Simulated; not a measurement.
**AsH+ (doublet): from Hartree-Fock to the top rungs at distance As1–H2 = 1.535 Å, cc-pVTZ**

Aim: climb from Hartree-Fock through coupled cluster and multireference methods for AsH+ (doublet) at one geometry and basis, and see what each rung misses.

Method: cc-pVTZ, core rule «outside noble gas», up to 14 orbitals frozen; program: unnamed code, Gaussian basis.

To be run: UHF; CCSD(T) on ROHF; CCSD(T) on UHF; BCCD(T) on ROHF; CISD; CCSDT(Q) on ROHF; CCSDT(Q) on UHF; CASSCF and MRCISD+Q, 3 electrons in 3 orbitals; CASSCF and NEVPT2, 3 electrons in 3 orbitals; CASSCF and MRCISD+Q, 5 electrons in 5 orbitals; CASSCF and NEVPT2, 5 electrons in 5 orbitals; Full CI.

16 further runs of the same task are left out: 13 that didn't finish, 3 set aside as unsound or not needed.

### 1 The geometry

The geometry derives from a PBE0/def2-TZVP stationary point (not a proven minimum). One bond is set to the value named and the two fragments are kept rigid. No spin-orbit coupling is included. The filled d shell of As may be among the frozen orbitals whatever the setting's name suggests; the logs give the count.

2 atoms, charge 1, spin multiplicity 2.

Atoms are counted from 1 here; the program's logs count them from 0.

Bond lengths: As1–H2 1.535 Å.

In the tables R marks a restricted open-shell determinant and U an unrestricted one; 'pair' is the active space of 3 electrons in 3 orbitals; 'valence' is the active space of 5 electrons in 5 orbitals; energies count from the table's Hartree-Fock row.

### 2 UHF

in.yaml reads:

```yaml
crystal:
  periodic: [false, false, false]
  atoms:
    - {symbol: As, position_ang: [0.000000, 0.000000, 0.000000]}
    - {symbol: H, position_ang: [0.000000, 0.000000, 1.534800]}
basis:
  gaussian: {orbitals: cc-pVTZ}
total_charge: 1
magnetization: {spin_polarized: true, initial_magnetization: 1}
hamiltonian: {xc: hf}
output: {orbitals: {seedname: orbitals}}
```

Started as:

```sh
> dft run in.yaml --threads 1 --pin off --events-out ev --progress --plain --max-ram 2393MiB
```

Standard output:

```text
Functional definition: HF
  name "HF"
  cite "Fock, Z. Phys. 61, 126 (1930) doi:10.1007/BF01340294"
  parent pbe
  exchange = exact_x
  correlation = 0
359 factors; integrals over basis functions are off by at most 7.4e-4 eV
mean field evaluation 1: about -60802.6342 eV, gradient 6.6e0 eV
mean field evaluation 2: about -60802.6354 eV, gradient 6.6e0 eV
mean field evaluation 4: about -60802.9625 eV, gradient 8.4e-1 eV
mean field evaluation 8: about -60802.9694 eV, gradient 5.8e-4 eV
mean field evaluation 16: about -60802.4679 eV, gradient 2.6e0 eV
mean field evaluation 32: about -60796.0721 eV, gradient 1.4e1 eV
mean field -60802.96941298 eV, -2234.4679121941 hartree, gradient 5.5e-6 eV, S^2 0.762256; 0 other end points of the search recorded, 0 dependent functions left out
reference -60802.96941298 eV, -2234.4679121941 hartree; 17, 16 occupied and 40, 41 virtual orbitals, 359 factors
Total energy: -60802.96941298 eV, -2234.4679121941 hartree
```

It took 0.51 s on 1 thread of Arm Neoverse V2, shared host.

From the report: ⟨S²⟩ of the determinant 0.762 (pure doublet: 0.75).

### 3 CCSD(T) on ROHF

in.yaml reads:

```yaml
crystal:
  periodic: [false, false, false]
  atoms:
    - {symbol: As, position_ang: [0.000000, 0.000000, 0.000000]}
    - {symbol: H, position_ang: [0.000000, 0.000000, 1.534800]}
basis:
  gaussian: {orbitals: cc-pVTZ}
total_charge: 1
magnetization: {spin_polarized: false, initial_magnetization: 1}
correlation: {method: ccsd_t, electrons: outside_noble_gas}
output: {forces: true}
```

Same command.

Standard output:

```text
Functional definition: HF
  name "HF"
  cite "Fock, Z. Phys. 61, 126 (1930) doi:10.1007/BF01340294"
  parent pbe
  exchange = exact_x
  correlation = 0
359 factors; integrals over basis functions are off by at most 7.4e-4 eV
mean field evaluation 1: about -60802.6146 eV, gradient 7.8e0 eV
mean field evaluation 2: about -60802.6156 eV, gradient 7.8e0 eV
mean field evaluation 4: about -60802.8432 eV, gradient 6.1e-1 eV
mean field evaluation 8: about -60802.8449 eV, gradient 1.6e-4 eV
mean field evaluation 16: about -60802.5312 eV, gradient 5.6e0 eV
mean field evaluation 32: about -60802.8453 eV, gradient 6.5e-1 eV
mean field -60802.84486530 eV, -2234.4633351511 hartree, gradient 2.7e-6 eV, S^2 0.750000; 3 other end points of the search recorded, 0 dependent functions left out
mean field evaluation 64: about -60802.9689 eV, gradient 6.1e-2 eV
14 core orbitals not correlated: weight in the atoms' cores, before any rotation towards them, 1.000 or more for the frozen orbitals, at most 0.000 for the correlated occupied ones
reference -60802.84486530 eV, -2234.4633351511 hartree; 3, 2 occupied and 40, 41 virtual orbitals, 359 factors
second order -2.26421469 eV of doubles, -0.07281946 eV of singles
cycle   1  -2.74387720 eV  change   -4.1e-1 eV  update   5.1e-2
cycle   2  -2.91028081 eV  change   -1.7e-1 eV  update   2.1e-2
cycle   3  -2.91999622 eV  change   -9.7e-3 eV  update   5.4e-3
cycle   4  -2.92107050 eV  change   -1.1e-3 eV  update   1.5e-3
cycle   5  -2.92080880 eV  change    2.6e-4 eV  update   6.2e-4
cycle   6  -2.92078319 eV  change    2.6e-5 eV  update   2.0e-4
cycle   7  -2.92085907 eV  change   -7.6e-5 eV  update   6.0e-5
cycle   8  -2.92084656 eV  change    1.3e-5 eV  update   2.1e-5
cycle   9  -2.92084179 eV  change    4.8e-6 eV  update   8.4e-6
cycle  10  -2.92084520 eV  change   -3.4e-6 eV  update   2.7e-6
cycle  11  -2.92084542 eV  change   -2.2e-7 eV  update   7.8e-7
perturbative correction -0.07144871 eV, -0.0026256917 hartree
the calculation of the forces begins
Total energy: -60805.83715943 eV, -2234.5732999322 hartree
Atom 0 at     0.000000     0.000000     0.000000 Å, force     0.000000    -0.000000     0.010718 eV/Å
Atom 1 at     0.000000     0.000000     1.534800 Å, force    -0.000000     0.000000    -0.010718 eV/Å
Dipole moment:    -0.000000     0.000000     0.144222 e Å
```

It took 2.1 s on 1 thread of Arm Neoverse V2, shared host.

From the report: correlation -2.9923 eV; T1 0.019; largest double amplitude 0.07.

### 4 CCSD(T) on UHF

in.yaml, as its differences from that of step 3:

```diff
@@ -8,3 +8,3 @@
 total_charge: 1
-magnetization: {spin_polarized: false, initial_magnetization: 1}
+magnetization: {spin_polarized: true, initial_magnetization: 1}
 correlation: {method: ccsd_t, electrons: outside_noble_gas}
```

Same command.

Standard output:

```text
Functional definition: HF
  name "HF"
  cite "Fock, Z. Phys. 61, 126 (1930) doi:10.1007/BF01340294"
  parent pbe
  exchange = exact_x
  correlation = 0
359 factors; integrals over basis functions are off by at most 7.4e-4 eV
mean field evaluation 1: about -60802.6342 eV, gradient 6.6e0 eV
mean field evaluation 2: about -60802.6354 eV, gradient 6.6e0 eV
mean field evaluation 4: about -60802.9625 eV, gradient 8.4e-1 eV
mean field evaluation 8: about -60802.9694 eV, gradient 5.8e-4 eV
mean field evaluation 16: about -60802.3776 eV, gradient 7.1e0 eV
mean field evaluation 32: about -60802.0556 eV, gradient 4.6e0 eV
mean field evaluation 64: about -60800.8125 eV, gradient 1.3e-1 eV
mean field evaluation 96: about -60800.6989 eV, gradient 2.0e-3 eV
mean field evaluation 128: about -60800.6977 eV, gradient 1.9e-1 eV
mean field -60802.96941298 eV, -2234.4679121941 hartree, gradient 2.5e-6 eV, S^2 0.762256; 7 other end points of the search recorded, 0 dependent functions left out
determinant -60802.96941298 eV, -2234.4679121941 hartree, with singles and doubles -60805.83055051 eV, -2234.5730570590 hartree
determinant -60800.81109273 eV, -2234.3885953878 hartree, with singles and doubles -60803.20197363 eV, -2234.4764586402 hartree
determinant -60800.69890738 eV, -2234.3844726524 hartree, with singles and doubles -60803.24813706 eV, -2234.4781551150 hartree
14 core orbitals not correlated: weight in the atoms' cores, before any rotation towards them, 1.000 or more for the frozen orbitals, at most 0.000 for the correlated occupied ones
reference -60802.96941298 eV, -2234.4679121941 hartree; 3, 2 occupied and 40, 41 virtual orbitals, 359 factors
second order -2.20337220 eV of doubles, -0.00000000 eV of singles
cycle   1  -2.79729963 eV  change   -1.9e-1 eV  update   1.6e-2
cycle   2  -2.80171907 eV  change   -4.4e-3 eV  update   3.6e-3
cycle   3  -2.80313326 eV  change   -1.4e-3 eV  update   1.0e-3
cycle   4  -2.80367930 eV  change   -5.5e-4 eV  update   2.7e-4
cycle   5  -2.80376441 eV  change   -8.5e-5 eV  update   8.2e-5
cycle   6  -2.80377902 eV  change   -1.5e-5 eV  update   2.6e-5
cycle   7  -2.80378395 eV  change   -4.9e-6 eV  update   9.9e-6
cycle   8  -2.80378241 eV  change    1.5e-6 eV  update   3.1e-6
cycle   9  -2.80378128 eV  change    1.1e-6 eV  update   9.6e-7
cycle  10  -2.80378127 eV  change    1.3e-8 eV  update   3.6e-7
cycle  11  -2.80378127 eV  change   8.9e-10 eV  update   1.3e-7
perturbative correction -0.06812268 eV, -0.0025034623 hartree
the calculation of the forces begins
Total energy: -60805.84131693 eV, -2234.5734527177 hartree
Atom 0 at     0.000000     0.000000     0.000000 Å, force     0.000000     0.000000     0.010958 eV/Å
Atom 1 at     0.000000     0.000000     1.534800 Å, force     0.000000    -0.000000    -0.010958 eV/Å
Dipole moment:     0.000000    -0.000000     0.144252 e Å
```

It took 2.7 s on 1 thread of Arm Neoverse V2, shared host.

From the report: ⟨S²⟩ of the determinant 0.762 (pure doublet: 0.75); correlation -2.8719 eV; T1 0.013; largest double amplitude 0.07.

### 5 BCCD(T) on ROHF

in.yaml reads:

```yaml
crystal:
  periodic: [false, false, false]
  atoms:
    - {symbol: As, position_ang: [0.000000, 0.000000, 0.000000]}
    - {symbol: H, position_ang: [0.000000, 0.000000, 1.534800]}
basis:
  gaussian: {orbitals: cc-pVTZ}
total_charge: 1
magnetization: {spin_polarized: false, initial_magnetization: 1}
correlation: {method: bccd_t, electrons: outside_noble_gas}
```

Launched as before.

Standard output:

```text
Functional definition: HF
  name "HF"
  cite "Fock, Z. Phys. 61, 126 (1930) doi:10.1007/BF01340294"
  parent pbe
  exchange = exact_x
  correlation = 0
359 factors; integrals over basis functions are off by at most 7.4e-4 eV
mean field evaluation 1: about -60802.6146 eV, gradient 7.8e0 eV
mean field evaluation 2: about -60802.6156 eV, gradient 7.8e0 eV
mean field evaluation 4: about -60802.8432 eV, gradient 6.1e-1 eV
mean field evaluation 8: about -60802.8449 eV, gradient 1.6e-4 eV
mean field evaluation 16: about -60802.5312 eV, gradient 5.6e0 eV
mean field evaluation 32: about -60802.8453 eV, gradient 6.5e-1 eV
mean field -60802.84486530 eV, -2234.4633351511 hartree, gradient 2.7e-6 eV, S^2 0.750000; 3 other end points of the search recorded, 0 dependent functions left out
mean field evaluation 64: about -60802.9689 eV, gradient 6.1e-2 eV
14 core orbitals not correlated: weight in the atoms' cores, before any rotation towards them, 1.000 or more for the frozen orbitals, at most 0.000 for the correlated occupied ones
reference -60802.84486530 eV, -2234.4633351511 hartree; 3, 2 occupied and 40, 41 virtual orbitals, 359 factors
second order -2.26421469 eV of doubles, -0.07281946 eV of singles
cycle   1  -2.75133664 eV  change   -4.1e-1 eV  update   5.1e-2
cycle   2  -2.91100780 eV  change   -1.6e-1 eV  update   2.0e-2
cycle   3  -2.92025076 eV  change   -9.2e-3 eV  update   5.6e-3
cycle   4  -2.92139576 eV  change   -1.1e-3 eV  update   1.6e-3
cycle   5  -2.92116974 eV  change    2.3e-4 eV  update   6.4e-4
cycle   6  -2.92111948 eV  change    5.0e-5 eV  update   2.0e-4
cycle   7  -2.92118764 eV  change   -6.8e-5 eV  update   5.7e-5
cycle   8  -2.92118195 eV  change    5.7e-6 eV  update   1.9e-5
cycle   9  -2.92117581 eV  change    6.1e-6 eV  update   7.4e-6
cycle  10  -2.92117952 eV  change   -3.7e-6 eV  update   2.8e-6
perturbative correction -0.07089039 eV, -0.0026051737 hartree
Total energy: -60805.83693521 eV, -2234.5732916923 hartree
```

It took 1.3 s on 1 thread of Arm Neoverse V2, shared host.

From the report: correlation -2.9921 eV; largest double amplitude 0.07.

### 6 CISD

in.yaml, as its differences from that of step 5:

```diff
@@ -9,2 +9,2 @@
 magnetization: {spin_polarized: false, initial_magnetization: 1}
-correlation: {method: bccd_t, electrons: outside_noble_gas}
+correlation: {active_space: {ras: {orbitals: [2, 1, 40], electrons: 5, max_holes: 2, max_particles: 2}, fixed_orbitals: true}}
```

Launched as before.

Standard output:

```text
Functional definition: HF
  name "HF"
  cite "Fock, Z. Phys. 61, 126 (1930) doi:10.1007/BF01340294"
  parent pbe
  exchange = exact_x
  correlation = 0
359 factors; integrals over basis functions are off by at most 7.4e-4 eV
mean field evaluation 1: about -60802.6146 eV, gradient 7.8e0 eV
mean field evaluation 2: about -60802.6156 eV, gradient 7.8e0 eV
mean field evaluation 4: about -60802.8432 eV, gradient 6.1e-1 eV
mean field evaluation 8: about -60802.8449 eV, gradient 1.6e-4 eV
mean field evaluation 16: about -60802.8449 eV, gradient 9.9e-7 eV
mean field -60802.84486530 eV, -2234.4633351511 hartree, gradient 2.7e-6 eV, S^2 0.750000; 3 other end points of the search recorded, 0 dependent functions left out
reference -60802.84486530 eV, -2234.4633351511 hartree; 17, 16 occupied and 40, 41 virtual orbitals, 359 factors
state -60805.69551181 eV, -2234.5680944783 hartree
Total energy: -60805.69551181 eV, -2234.5680944783 hartree
```

Run time: 0.87 s. Hardware: 1 thread of Arm Neoverse V2, shared host.

From the report: 5,083 determinants.

### 7 CCSDT(Q) on ROHF

in.yaml, as its differences from that of step 6:

```diff
@@ -9,2 +9,2 @@
 magnetization: {spin_polarized: false, initial_magnetization: 1}
-correlation: {active_space: {ras: {orbitals: [2, 1, 40], electrons: 5, max_holes: 2, max_particles: 2}, fixed_orbitals: true}}
+correlation: {method: ccsdt_q, electrons: outside_noble_gas}
```

Same command.

Standard output:

```text
Functional definition: HF
  name "HF"
  cite "Fock, Z. Phys. 61, 126 (1930) doi:10.1007/BF01340294"
  parent pbe
  exchange = exact_x
  correlation = 0
598 factors; integrals over basis functions are off by at most 2.1e-7 eV
mean field evaluation 1: about -60802.6138 eV, gradient 7.8e0 eV
mean field evaluation 2: about -60802.6153 eV, gradient 7.8e0 eV
mean field evaluation 4: about -60802.8432 eV, gradient 6.1e-1 eV
mean field evaluation 8: about -60802.8449 eV, gradient 2.2e-4 eV
mean field evaluation 16: about -60802.5322 eV, gradient 5.6e0 eV
mean field evaluation 32: about -60802.8449 eV, gradient 1.6e-2 eV
mean field -60802.84487002 eV, -2234.4633353247 hartree, gradient 2.4e-6 eV, S^2 0.750000; 2 other end points of the search recorded, 0 dependent functions left out
mean field evaluation 64: about -60802.9694 eV, gradient 4.2e-2 eV
14 core orbitals not correlated: weight in the atoms' cores, before any rotation towards them, 1.000 or more for the frozen orbitals, at most 0.000 for the correlated occupied ones
reference -60802.84487002 eV, -2234.4633353247 hartree; 3, 2 occupied and 40, 41 virtual orbitals, 598 factors
second order -2.26422846 eV of doubles, -0.07281976 eV of singles
cycle   1  -2.74387665 eV  change   -4.1e-1 eV  update   5.5e-2
cycle   2  -3.00212130 eV  change   -2.6e-1 eV  update   2.5e-2
cycle   3  -3.00463058 eV  change   -2.5e-3 eV  update   6.2e-3
cycle   4  -3.00813171 eV  change   -3.5e-3 eV  update   2.9e-3
cycle   5  -3.00826625 eV  change   -1.3e-4 eV  update   1.0e-3
cycle   6  -3.00754462 eV  change    7.2e-4 eV  update   4.8e-4
cycle   7  -3.00788901 eV  change   -3.4e-4 eV  update   1.8e-4
cycle   8  -3.00795989 eV  change   -7.1e-5 eV  update   5.9e-5
cycle   9  -3.00791246 eV  change    4.7e-5 eV  update   2.5e-5
cycle  10  -3.00791970 eV  change   -7.2e-6 eV  update   1.1e-5
cycle  11  -3.00792312 eV  change   -3.4e-6 eV  update   4.9e-6
cycle  12  -3.00792232 eV  change    8.0e-7 eV  update   1.8e-6
cycle  13  -3.00792105 eV  change    1.3e-6 eV  update   6.5e-7
cycle  14  -3.00792095 eV  change    9.4e-8 eV  update   2.1e-7
perturbative correction -0.00156888 eV, -0.0000576553 hartree
Total energy: -60805.85435985 eV, -2234.5739320362 hartree
```

Run time: 9.5 s. Hardware: 1 thread of Arm Neoverse V2, shared host.

From the report: correlation -3.0095 eV; T1 0.019; largest double amplitude 0.08.

### 8 CCSDT(Q) on UHF

in.yaml, as its differences from that of step 7:

```diff
@@ -8,3 +8,3 @@
 total_charge: 1
-magnetization: {spin_polarized: false, initial_magnetization: 1}
+magnetization: {spin_polarized: true, initial_magnetization: 1}
 correlation: {method: ccsdt_q, electrons: outside_noble_gas}
```

Same command.

Standard output:

```text
Functional definition: HF
  name "HF"
  cite "Fock, Z. Phys. 61, 126 (1930) doi:10.1007/BF01340294"
  parent pbe
  exchange = exact_x
  correlation = 0
598 factors; integrals over basis functions are off by at most 2.1e-7 eV
mean field evaluation 1: about -60802.6334 eV, gradient 6.6e0 eV
mean field evaluation 2: about -60802.6351 eV, gradient 6.6e0 eV
mean field evaluation 4: about -60802.9621 eV, gradient 8.4e-1 eV
mean field evaluation 8: about -60802.9694 eV, gradient 5.4e-4 eV
mean field evaluation 16: about -60802.3789 eV, gradient 7.1e0 eV
mean field evaluation 32: about -60802.9618 eV, gradient 2.1e-1 eV
mean field evaluation 64: about -60800.6871 eV, gradient 7.4e-1 eV
mean field evaluation 96: about -60802.9694 eV, gradient 1.8e-4 eV
mean field evaluation 128: about -60800.8111 eV, gradient 2.3e-3 eV
mean field -60802.96941826 eV, -2234.4679123880 hartree, gradient 1.8e-6 eV, S^2 0.762256; 6 other end points of the search recorded, 0 dependent functions left out
determinant -60802.96941826 eV, -2234.4679123880 hartree, with singles and doubles -60805.83056733 eV, -2234.5730576771 hartree
determinant -60800.81110008 eV, -2234.3885956578 hartree, with singles and doubles -60803.20199874 eV, -2234.4764595633 hartree
determinant -60800.69891522 eV, -2234.3844729403 hartree, with singles and doubles -60803.24815115 eV, -2234.4781556330 hartree
14 core orbitals not correlated: weight in the atoms' cores, before any rotation towards them, 1.000 or more for the frozen orbitals, at most 0.000 for the correlated occupied ones
reference -60802.96941826 eV, -2234.4679123880 hartree; 3, 2 occupied and 40, 41 virtual orbitals, 598 factors
second order -2.20338520 eV of doubles, -0.00000000 eV of singles
cycle   1  -2.60994876 eV  change   -4.1e-1 eV  update   5.7e-2
cycle   2  -2.88172148 eV  change   -2.7e-1 eV  update   2.6e-2
cycle   3  -2.88512319 eV  change   -3.4e-3 eV  update   6.2e-3
cycle   4  -2.88771413 eV  change   -2.6e-3 eV  update   2.8e-3
cycle   5  -2.88798053 eV  change   -2.7e-4 eV  update   1.0e-3
cycle   6  -2.88737134 eV  change    6.1e-4 eV  update   4.6e-4
cycle   7  -2.88768551 eV  change   -3.1e-4 eV  update   1.8e-4
cycle   8  -2.88775013 eV  change   -6.5e-5 eV  update   6.2e-5
cycle   9  -2.88769841 eV  change    5.2e-5 eV  update   2.7e-5
cycle  10  -2.88770849 eV  change   -1.0e-5 eV  update   1.2e-5
cycle  11  -2.88771304 eV  change   -4.6e-6 eV  update   5.4e-6
cycle  12  -2.88771230 eV  change    7.5e-7 eV  update   1.9e-6
cycle  13  -2.88771056 eV  change    1.7e-6 eV  update   7.2e-7
cycle  14  -2.88771042 eV  change    1.4e-7 eV  update   2.3e-7
perturbative correction -0.00151345 eV, -0.0000556182 hartree
Total energy: -60805.85864213 eV, -2234.5740894068 hartree
```

Run time: 9 s. Hardware: 1 thread of Arm Neoverse V2, shared host.

From the report: ⟨S²⟩ of the determinant 0.762 (pure doublet: 0.75); correlation -2.8892 eV; T1 0.013; largest double amplitude 0.08.

[end of part 1 of 2]
